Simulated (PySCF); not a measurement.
# C2Cl4F2: geometry, NMR shifts

What NMR shifts should C2Cl4F2 (`FC(Cl)(Cl)C(F)(Cl)Cl`) show?

Computed with PySCF 2.14.0, with density-fitted response routines of our own, on a single molecule in the gas phase. Atoms are numbered from 0 throughout.

## 1. Starting geometry

8 atoms, charge 0, multiplicity 1; geometry from: GFN2-xTB.

Bonds of the start (Å): F0–C1 1.35, C1–Cl2 1.77, C1–Cl3 1.77, C1–C4 1.54, C4–F5 1.35, C4–Cl6 1.77, C4–Cl7 1.77.

## 2. Optimising the geometry at PBE0-D3(BJ)/def2-SVP

Job settings and geometry (Å):

```
{"job": {"xc": "PBE0", "basis": "def2-SVP", "d3": "d3bj", "grid": 1, "kind": "geom"}, "charge": 0, "multiplicity": 1}
F      1.292942     0.718308    -1.042625
C      0.743024     0.207316     0.074008
Cl     1.706321    -1.191975     0.581539
Cl     0.740628     1.453939     1.325623
C     -0.702827    -0.235549    -0.219772
F     -0.697079    -1.198137    -1.159824
Cl    -1.637498     1.140477    -0.834177
Cl    -1.436454    -0.884968     1.250662
```

**Question.** This job is followed by: GIAO PBE0/pcSseg-0 NMR shielding, non-relativistic, gas phase; GIAO PBE0/pcSseg-2 NMR shielding, non-relativistic, gas phase. Predict these results of the whole session: point group; rotational constants (main isotopes); ¹³C shifts against TMS (PBE0/pcSseg-0, means over atoms taken as alike); ¹⁹F shifts against CFCl3 (PBE0/pcSseg-0, means over atoms taken as alike); ³⁵Cl shifts against HCl (PBE0/pcSseg-0, means over atoms taken as alike); range of the shift of C1.

As calculated:

| quantity | value |
| --- | --- |
| point group | C2 |
| rotational constants (main isotopes) | 1.24, 0.94, 0.85 GHz |
| ¹³C shifts against TMS (PBE0/pcSseg-0, means over atoms taken as alike) | 150.2 ppm |
| ¹⁹F shifts against CFCl3 (PBE0/pcSseg-0, means over atoms taken as alike) | -73.1 ppm |
| ³⁵Cl shifts against HCl (PBE0/pcSseg-0, means over atoms taken as alike) | 374 ppm |
| measured, and computed on the same scale | F0 δ -67.8, -73.1 ppm |
| range of the shift of C1 | 138.5 to 150.2 ppm |

**Reading.** The optimisation took 3 steps and gained 0.034 eV; among the close pairs (by a distance rule), C1–C4 changed most, from 1.540 to 1.566 Å. C1, C4 stand next to heavy halogen, whose spin-orbit shielding this run leaves out, so the computed shift lies too far downfield, most of all for carbon beside Br or I. At PBE0/pcSseg-0: Shielding is most anisotropic at Cl2, Cl3, Cl6, Cl7 (span 661 ppm, paramagnetic term -564 ppm). The one measured ¹⁹F shift is missed by -5.3 ppm (computed less measured, unscaled). Vibration, temperature and solvent are missing from the calculation, so part of the miss against the measured shifts is not the functional's. Across the 2 runs the shift of C1 (with its like atoms) moves most, between 138.5 (PBE0/pcSseg-2) and 150.2 ppm (PBE0/pcSseg-0). Most of that comes from the computed reference, not from the atom's own shielding.

**Sources of the measured values.**

From University of Colorado NMR facility, 19F NMR Reference Standards: ¹⁹F shift of F0, F5 against CFCl3 (phase not stated) -67.8 ppm.

Wall times with 8 atoms in the input: PBE0/pcSseg-0 NMR shielding, 7.9 s; PBE0-D3(BJ)/def2-SVP geometry optimisation, 30 s; PBE0/pcSseg-2 NMR shielding, 56 s. They ran on one thread (processor not recorded). The times give a sense of scale, and aren't a controlled comparison.
